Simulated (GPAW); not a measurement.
BiTe:

```
Bi Te
1.0
     2.42271    1.39875    3.31729
    -2.42271    1.39875    3.31729
     0.00000   -2.79750    3.31729
Bi Te
1 1
Direct
  0.50000 0.50000 0.50000
  0.00000 0.00000 0.00000
```

The cell comes from a database or a generator and needn't be the stable form of this composition.

* Program: GPAW 26.7.0
* Task: relaxation of cell and atoms
* Functional: PBEsol
* Potentials or basis: PAW data sets generated in the run's folder for this functional
* Cutoff: 600 eV
* Basis: pw
* k mesh: 5 × 5 × 5
* Occupations: fermi-dirac, width 0.05 eV
* Spin: no spin polarisation

At the start: pressure -2.8 GPa; volume 33.72 Å³/atom.

**Question.** How do energy, volume and symmetry change on relaxing?

**Answer.** Over 9 steps the energy falls by 19.7 meV/atom and the volume is 31.53 Å³/atom (-6.5 %); space group R-3m (No. 166, to 0.05 Å).

Step by step:
```tsv
step	energy change (eV)	largest force (eV/Å)	pressure (GPa)	volume (Å³)
1	0.0000	0.0000	-2.76	67.45
2	-0.0128	0.0000	-2.21	66.62
3	-0.0330	0.0000	0.16	63.57
4	-0.0333	0.0000	-0.02	63.76
5	-0.0336	0.0000	-0.13	63.86
6	-0.0351	0.0000	-0.42	64.01
7	-0.0373	0.0000	-0.58	63.91
8	-0.0387	0.0000	-0.42	63.53
9	-0.0394	0.0000	-0.06	63.07
```

Final structure:
```
Bi Te
1.0
     2.40692    1.38963    3.14274
    -2.40692    1.38963    3.14274
     0.00000   -2.77927    3.14274
Bi Te
1 1
Direct
  0.50000 0.50000 0.50000
  0.00000 0.00000 0.00000
```

Caveat: the real-space grid changes only in steps as the cell moves.

The PBEsol cell relaxation behind this (2 atoms in its input) took 43 s (wall time) on one thread of AMD EPYC 9R45 (Zen 5). The host was shared, so the time is rough.
